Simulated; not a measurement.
# Ti6O: tests of the settings

This session on Ti6O sets out to see how the mixing step moves the results.

Method: DFT PBE, scalar-relativistic, plane waves, PAW.

2 further runs of the same task are left out: 1 for a broken database entry, 1 set aside as unsound or not needed. Runs told in other sessions of the task aren't counted.

**1. Starting point**

It takes space group P-31m (No. 162, trigonal). The conventional cell has a = 5.130 Å, b = 5.130 Å, c = 4.740 Å, α = 90.00°, β = 90.00°, γ = 120.00°. Around Ti (site symmetry m) lie 1 O at 2.08 Å. Around O (site symmetry -3m) lie 6 Ti at 2.08 Å.

Structure file:

```
Ti O
1.0
     5.13000    0.00000    0.00000
    -2.56500    4.44271    0.00000
     0.00000    0.00000    4.74000
Ti O
6 1
Direct
  0.33300 0.00000 0.25000
  0.00000 0.33300 0.25000
  0.66700 0.66700 0.25000
  0.00000 0.66700 0.75000
  0.66700 0.00000 0.75000
  0.33300 0.33300 0.75000
  0.00000 0.00000 0.00000
```

Source of the structure: the Crystallography Open Database. It is taken as it stands there.

**2. The base input**

input.yaml

```yaml
crystal:
  lattice:
    - [5.1299998608, 0.0, 0.0]
    - [-2.5649999304, 4.4427102009, 0.0]
    - [0.0, 0.0, 4.74]
  atoms:
    - { symbol: Ti, position: [0.333, 0.0, 0.25] }
    - { symbol: Ti, position: [0.0, 0.333, 0.25] }
    - { symbol: Ti, position: [0.667, 0.667, 0.25] }
    - { symbol: Ti, position: [0.0, 0.667, 0.75] }
    - { symbol: Ti, position: [0.667, 0.0, 0.75] }
    - { symbol: Ti, position: [0.333, 0.333, 0.75] }
    - { symbol: O, position: [0.0, 0.0, 0.0] }
basis:
  ecutwfc: 420
kpoints:
  mp_grid: { grid: [12, 12, 8] }
hamiltonian:
  xc: pbe
scf:
  occupations: { method: gaussian, width: 0.1 }
output:
  forces: true
  stress: true
  eigenvalues: true
  populations: true
  write_density: true
  write_potential: true
  elf: true
  volumetric_format: npy
```


**3. Mixing step: 0.05**

Changes to input.yaml since step 2:

```diff
@@ -21,2 +21,6 @@
   occupations: { method: gaussian, width: 0.1 }
+  mixing: { beta: 0.05 }
+  max_iter: 120
+  lower_state_search: "off"
+  initial_density: { chi_scale: 0, normalization: atom }
 output:
@@ -25,6 +29 @@
   eigenvalues: true
-  populations: true
-  write_density: true
-  write_potential: true
-  elf: true
-  volumetric_format: npy
```

Command:

```sh
> dft run input.yaml --threads 2 --pin off --max-ram 5120MiB --backend cpu --events-out ev --progress --plain --runs-dir out
```

The log of the run (excerpt; [...] marks lines left out):

```text
Warning: RAYON_NUM_THREADS=2 ignored (pool sized by the plan → 2); use --threads N
[...]
Pseudopotentials: kind: paw
Pseudopotential: Ti, paw, valence charge 12, recommended cutoff 420 eV (normal), Ti.paw
Pseudopotential: O, paw, valence charge 6, recommended cutoff 420 eV (normal), O.paw
Functional definition: PBE
[...]
Crystal: 7 atoms, lattice volume = 108.030 Å³
Basis set: ecut = 420 eV, 2097 PW (Γ), exchange–correlation on 72×72×64 points (8 copies of the dense FFT grid, shifted against one another)
Bands: 47, of which v1, the nominal top of the filled ones, is band 39 counted from 1 (38 counted from 0)
Symmetry: 12 space group operations
Space group: P-31m (ITA 162), of the structure as read, at distance tolerance 4.8e-5 Å
k-points: 131 of 1152
[...]
SCF iter   1: F=—  HF=-15570.780832 eV  |F-HF|=—  |Δ(HF+E_count)|=         —  Δρ=8.33e-2  dr2=8.08e0  ethr=3.10e-3  ⟨swp⟩=6.3  Hψ=24368  notcnv=0
[...]
SCF iter   9: F=-15568.563354 eV  HF=-15568.563354 eV  |F-HF|=9.68e-9  |Δ(HF+E_count)|=   1.92e-7  Δρ=4.95e-6  dr2=1.87e-8  ethr=1.28e-10  ⟨swp⟩=11.2  Hψ=25404  notcnv=0
[...]
SCF converged after 9 iterations
Free energy (F): -15568.563354 eV
[...]
E sigma→0 (E₀):  -15568.551216 eV
Entropy (-TS):   -0.024277 eV (-3.468 meV/atom)
Fermi energy:    13.552360 eV
[...]
--- Forces (eV/Å), atoms counted from 1 ---
  atom   1  Ti    -0.05811294    -0.00000000     0.48283024
  atom   2  Ti     0.02905647    -0.05032728     0.48283024
  atom   3  Ti     0.02905647     0.05032728     0.48283024
  atom   4  Ti    -0.02905647     0.05032728    -0.48283024
  atom   5  Ti     0.05811294     0.00000000    -0.48283024
  atom   6  Ti    -0.02905647    -0.05032728    -0.48283024
  atom   7  O      0.00000000     0.00000000     0.00000000
[...]
--- Stress (GPa, compression-positive) ---
       -0.142813      -0.000000      -0.000000
       -0.000000      -0.142813      -0.000000
       -0.000000      -0.000000      -0.388658
  P = ⅓ Tr σ = -0.2248 GPa (-2.248 kbar)
--- Band table (eV; the first three rows and the last of 131) ---
[...]
```

Wall time 52 s (2 threads of Intel Xeon at 2.50GHz (Skylake/Cascade Lake), shared host); peak memory 0.72 GiB.

Read-out: -2224.0787 eV/atom at zero smearing, pressure -0.22 GPa, largest force 0.486 eV/Å and no gap on the mesh.

**4. Mixing step: 0.1**

Changes to input.yaml since step 3:

```diff
@@ -21,3 +21,3 @@
   occupations: { method: gaussian, width: 0.1 }
-  mixing: { beta: 0.05 }
+  mixing: { beta: 0.1 }
   max_iter: 120
```

Command:

```sh
> dft run input.yaml --threads 2 --pin off --max-ram 5120MiB --backend cpu --events-out ev --progress --plain --runs-dir out
```

The log of the run (excerpt; [...] marks lines left out):

```text
Warning: RAYON_NUM_THREADS=2 ignored (pool sized by the plan → 2); use --threads N
[...]
Pseudopotentials: kind: paw
Pseudopotential: Ti, paw, valence charge 12, recommended cutoff 420 eV (normal), Ti.paw
Pseudopotential: O, paw, valence charge 6, recommended cutoff 420 eV (normal), O.paw
Functional definition: PBE
[...]
Crystal: 7 atoms, lattice volume = 108.030 Å³
Basis set: ecut = 420 eV, 2097 PW (Γ), exchange–correlation on 72×72×64 points (8 copies of the dense FFT grid, shifted against one another)
Bands: 47, of which v1, the nominal top of the filled ones, is band 39 counted from 1 (38 counted from 0)
Symmetry: 12 space group operations
Space group: P-31m (ITA 162), of the structure as read, at distance tolerance 4.8e-5 Å
k-points: 131 of 1152
[...]
SCF iter   1: F=—  HF=-15570.780832 eV  |F-HF|=—  |Δ(HF+E_count)|=         —  Δρ=8.33e-2  dr2=8.08e0  ethr=3.10e-3  ⟨swp⟩=6.3  Hψ=24368  notcnv=0
[...]
SCF iter   9: F=-15568.563354 eV  HF=-15568.563354 eV  |F-HF|=7.40e-9  |Δ(HF+E_count)|=   1.73e-7  Δρ=3.69e-6  dr2=1.48e-8  ethr=1.28e-10  ⟨swp⟩=10.9  Hψ=24767  notcnv=0
[...]
SCF converged after 9 iterations
Free energy (F): -15568.563354 eV
[...]
E sigma→0 (E₀):  -15568.551216 eV
Entropy (-TS):   -0.024277 eV (-3.468 meV/atom)
Fermi energy:    13.552343 eV
[...]
--- Forces (eV/Å), atoms counted from 1 ---
  atom   1  Ti    -0.05812509    -0.00000000     0.48283257
  atom   2  Ti     0.02906255    -0.05033781     0.48283257
  atom   3  Ti     0.02906255     0.05033781     0.48283257
  atom   4  Ti    -0.02906255     0.05033781    -0.48283257
  atom   5  Ti     0.05812509     0.00000000    -0.48283257
  atom   6  Ti    -0.02906255    -0.05033781    -0.48283257
  atom   7  O      0.00000000     0.00000000     0.00000000
[...]
--- Stress (GPa, compression-positive) ---
       -0.142868      -0.000000      -0.000000
       -0.000000      -0.142868      -0.000000
       -0.000000      -0.000000      -0.388667
  P = ⅓ Tr σ = -0.2248 GPa (-2.248 kbar)
--- Band table (eV; the first three rows and the last of 131) ---
[...]
```

It took 54 s on 2 threads of Intel Xeon at 2.50GHz (Skylake/Cascade Lake), shared host; peak memory 0.72 GiB.

Read-out: -2224.0787 eV/atom at zero smearing, pressure -0.22 GPa, largest force 0.486 eV/Å and no gap on the mesh.

**5. Mixing step set to 0.4**

Changes to input.yaml since step 4:

```diff
@@ -21,3 +21,3 @@
   occupations: { method: gaussian, width: 0.1 }
-  mixing: { beta: 0.1 }
+  mixing: { beta: 0.4 }
   max_iter: 120
```

Command:

```sh
> dft run input.yaml --threads 2 --pin off --max-ram 5120MiB --backend cpu --events-out ev --progress --plain --runs-dir out
```

The log of the run (excerpt; [...] marks lines left out):

```text
Warning: RAYON_NUM_THREADS=2 ignored (pool sized by the plan → 2); use --threads N
[...]
Pseudopotentials: kind: paw
Pseudopotential: Ti, paw, valence charge 12, recommended cutoff 420 eV (normal), Ti.paw
Pseudopotential: O, paw, valence charge 6, recommended cutoff 420 eV (normal), O.paw
Functional definition: PBE
[...]
Crystal: 7 atoms, lattice volume = 108.030 Å³
Basis set: ecut = 420 eV, 2097 PW (Γ), exchange–correlation on 72×72×64 points (8 copies of the dense FFT grid, shifted against one another)
Bands: 47, of which v1, the nominal top of the filled ones, is band 39 counted from 1 (38 counted from 0)
Symmetry: 12 space group operations
Space group: P-31m (ITA 162), of the structure as read, at distance tolerance 4.8e-5 Å
k-points: 131 of 1152
[...]
SCF iter   1: F=—  HF=-15570.780832 eV  |F-HF|=—  |Δ(HF+E_count)|=         —  Δρ=8.33e-2  dr2=8.08e0  ethr=3.10e-3  ⟨swp⟩=6.3  Hψ=24368  notcnv=0
[...]
SCF iter   9: F=-15568.563354 eV  HF=-15568.563354 eV  |F-HF|=1.77e-9  |Δ(HF+E_count)|=   3.49e-8  Δρ=1.59e-6  dr2=3.06e-9  ethr=1.28e-10  ⟨swp⟩=10.7  Hψ=22935  notcnv=0
[...]
SCF converged after 9 iterations
Free energy (F): -15568.563354 eV
[...]
E sigma→0 (E₀):  -15568.551216 eV
Entropy (-TS):   -0.024277 eV (-3.468 meV/atom)
Fermi energy:    13.552354 eV
[...]
--- Forces (eV/Å), atoms counted from 1 ---
  atom   1  Ti    -0.05813648    -0.00000000     0.48284722
  atom   2  Ti     0.02906824    -0.05034767     0.48284722
  atom   3  Ti     0.02906824     0.05034767     0.48284722
  atom   4  Ti    -0.02906824     0.05034767    -0.48284722
  atom   5  Ti     0.05813648     0.00000000    -0.48284722
  atom   6  Ti    -0.02906824    -0.05034767    -0.48284722
  atom   7  O      0.00000000     0.00000000     0.00000000
[...]
--- Stress (GPa, compression-positive) ---
       -0.142895      -0.000000      -0.000000
       -0.000000      -0.142895      -0.000000
       -0.000000      -0.000000      -0.388612
  P = ⅓ Tr σ = -0.2248 GPa (-2.248 kbar)
--- Band table (eV; the first three rows and the last of 131) ---
[...]
```

Wall time 57 s (2 threads of Intel Xeon at 2.50GHz (Skylake/Cascade Lake), shared host); peak memory 0.72 GiB.

Read-out: -2224.0787 eV/atom at zero smearing, pressure -0.22 GPa, largest force 0.486 eV/Å and no gap on the mesh.

**6. Mixing step set to 0.6**

Changes to input.yaml since step 5:

```diff
@@ -21,3 +21,3 @@
   occupations: { method: gaussian, width: 0.1 }
-  mixing: { beta: 0.4 }
+  mixing: { beta: 0.6 }
   max_iter: 120
```

Command:

```sh
> dft run input.yaml --threads 2 --pin off --max-ram 5120MiB --backend cpu --events-out ev --progress --plain --runs-dir out
```

The log of the run (excerpt; [...] marks lines left out):

```text
Warning: RAYON_NUM_THREADS=2 ignored (pool sized by the plan → 2); use --threads N
[...]
Pseudopotentials: kind: paw
Pseudopotential: Ti, paw, valence charge 12, recommended cutoff 420 eV (normal), Ti.paw
Pseudopotential: O, paw, valence charge 6, recommended cutoff 420 eV (normal), O.paw
Functional definition: PBE
[...]
Crystal: 7 atoms, lattice volume = 108.030 Å³
Basis set: ecut = 420 eV, 2097 PW (Γ), exchange–correlation on 72×72×64 points (8 copies of the dense FFT grid, shifted against one another)
Bands: 47, of which v1, the nominal top of the filled ones, is band 39 counted from 1 (38 counted from 0)
Symmetry: 12 space group operations
Space group: P-31m (ITA 162), of the structure as read, at distance tolerance 4.8e-5 Å
k-points: 131 of 1152
[...]
SCF iter   1: F=—  HF=-15570.780832 eV  |F-HF|=—  |Δ(HF+E_count)|=         —  Δρ=8.33e-2  dr2=8.08e0  ethr=3.10e-3  ⟨swp⟩=6.3  Hψ=24368  notcnv=0
[...]
SCF iter   8: F=-15568.563354 eV  HF=-15568.563354 eV  |F-HF|=6.02e-8  |Δ(HF+E_count)|=   3.68e-7  Δρ=8.28e-6  dr2=8.69e-8  ethr=1.28e-10  ⟨swp⟩=9.8  Hψ=28084  notcnv=0
[...]
SCF converged after 8 iterations
Free energy (F): -15568.563354 eV
[...]
E sigma→0 (E₀):  -15568.551215 eV
Entropy (-TS):   -0.024278 eV (-3.468 meV/atom)
Fermi energy:    13.552307 eV
[...]
--- Forces (eV/Å), atoms counted from 1 ---
  atom   1  Ti    -0.05805323    -0.00000000     0.48284027
  atom   2  Ti     0.02902661    -0.05027557     0.48284027
  atom   3  Ti     0.02902661     0.05027557     0.48284027
  atom   4  Ti    -0.02902661     0.05027557    -0.48284027
  atom   5  Ti     0.05805323     0.00000000    -0.48284027
  atom   6  Ti    -0.02902661    -0.05027557    -0.48284027
  atom   7  O      0.00000000     0.00000000     0.00000000
[...]
--- Stress (GPa, compression-positive) ---
       -0.142841      -0.000000      -0.000000
       -0.000000      -0.142841      -0.000000
       -0.000000      -0.000000      -0.388768
  P = ⅓ Tr σ = -0.2248 GPa (-2.248 kbar)
--- Band table (eV; the first three rows and the last of 131) ---
[...]
```

Run time: 58 s. Hardware: 2 threads of Intel Xeon at 2.50GHz (Skylake/Cascade Lake), shared host; peak memory 0.72 GiB.

This run gives -2224.0787 eV/atom at zero smearing, pressure -0.22 GPa, largest force 0.486 eV/Å and no gap on the mesh.

**7. Mixing step set to 1**

Changes to input.yaml since step 6:

```diff
@@ -21,3 +21,3 @@
   occupations: { method: gaussian, width: 0.1 }
-  mixing: { beta: 0.6 }
+  mixing: { beta: 1.0 }
   max_iter: 120
```

Command:

```sh
> dft run input.yaml --threads 2 --pin off --max-ram 5120MiB --backend cpu --events-out ev --progress --plain --runs-dir out
```

The log of the run (excerpt; [...] marks lines left out):

```text
Warning: RAYON_NUM_THREADS=2 ignored (pool sized by the plan → 2); use --threads N
[...]
Pseudopotentials: kind: paw
Pseudopotential: Ti, paw, valence charge 12, recommended cutoff 420 eV (normal), Ti.paw
Pseudopotential: O, paw, valence charge 6, recommended cutoff 420 eV (normal), O.paw
Functional definition: PBE
[...]
Crystal: 7 atoms, lattice volume = 108.030 Å³
Basis set: ecut = 420 eV, 2097 PW (Γ), exchange–correlation on 72×72×64 points (8 copies of the dense FFT grid, shifted against one another)
Bands: 47, of which v1, the nominal top of the filled ones, is band 39 counted from 1 (38 counted from 0)
Symmetry: 12 space group operations
Space group: P-31m (ITA 162), of the structure as read, at distance tolerance 4.8e-5 Å
k-points: 131 of 1152
[...]
SCF iter   1: F=—  HF=-15570.780832 eV  |F-HF|=—  |Δ(HF+E_count)|=         —  Δρ=8.33e-2  dr2=8.08e0  ethr=3.10e-3  ⟨swp⟩=6.3  Hψ=24368  notcnv=0
[...]
SCF iter   9: F=-15568.563354 eV  HF=-15568.563354 eV  |F-HF|=2.59e-9  |Δ(HF+E_count)|=   5.05e-8  Δρ=2.09e-6  dr2=5.29e-9  ethr=1.28e-10  ⟨swp⟩=4.0  Hψ=18733  notcnv=0
[...]
SCF converged after 9 iterations
Free energy (F): -15568.563354 eV
[...]
E sigma→0 (E₀):  -15568.551216 eV
Entropy (-TS):   -0.024277 eV (-3.468 meV/atom)
Fermi energy:    13.552352 eV
[...]
--- Forces (eV/Å), atoms counted from 1 ---
  atom   1  Ti    -0.05815259    -0.00000000     0.48283941
  atom   2  Ti     0.02907630    -0.05036162     0.48283941
  atom   3  Ti     0.02907630     0.05036162     0.48283941
  atom   4  Ti    -0.02907630     0.05036162    -0.48283941
  atom   5  Ti     0.05815259     0.00000000    -0.48283941
  atom   6  Ti    -0.02907630    -0.05036162    -0.48283941
  atom   7  O      0.00000000     0.00000000     0.00000000
[...]
--- Stress (GPa, compression-positive) ---
       -0.142900      -0.000000      -0.000000
       -0.000000      -0.142900      -0.000000
       -0.000000      -0.000000      -0.388634
  P = ⅓ Tr σ = -0.2248 GPa (-2.248 kbar)
--- Band table (eV; the first three rows and the last of 131) ---
[...]
```

Wall time 64 s (2 threads of Intel Xeon at 2.50GHz (Skylake/Cascade Lake), shared host); peak memory 0.72 GiB.

This run gives -2224.0787 eV/atom at zero smearing, pressure -0.22 GPa, largest force 0.486 eV/Å and no gap on the mesh.

**8. What the mixing step changes**

Each run starts from the atoms' densities, without the program's better default start.

```
mixing step  converged  SCF cycles  energy above the lowest (meV/atom)  CPU time
       0.05        yes           9                                0.00   1.7 min
        0.1        yes           9                                0.00   1.8 min
        0.4        yes           9                                0.00   1.9 min
        0.6        yes           8                                0.00   1.9 min
          1        yes           9                                0.00   2.1 min
```

Times: CPU seconds on a shared machine, a rough guide.

Residual dr2 (eV) at cycles 1, 3, 5 and 9:

```
mixing step        1        3        5        9
       0.05  8.1e+00  1.8e-01  1.3e-02  1.9e-08
        0.1  8.1e+00  1.8e-01  1.4e-03  1.5e-08
        0.4  8.1e+00  1.3e-01  4.7e-04  3.1e-09
        0.6  8.1e+00  1.2e-01  1.3e-03     done
          1  8.1e+00  2.1e-01  8.0e-04  5.3e-09
```

**9. Outcome**

| quantity | value |
| --- | --- |
| fewest cycles, mixing step | 8 with 0.6 |

What this shows: For the mixing step, the fewest cycles, 8, come with 0.6; the most, 9, with 0.05, 0.1, 0.4 and 1. A difference of one cycle can be an accident of the threshold. The converged energies agree, as they must where the state is the same. The default mixer learns its step from the history of residuals, so the typed step mostly sets the first cycles. Spin polarisation is off in the runs that give these values; a magnetic solution could lie lower.
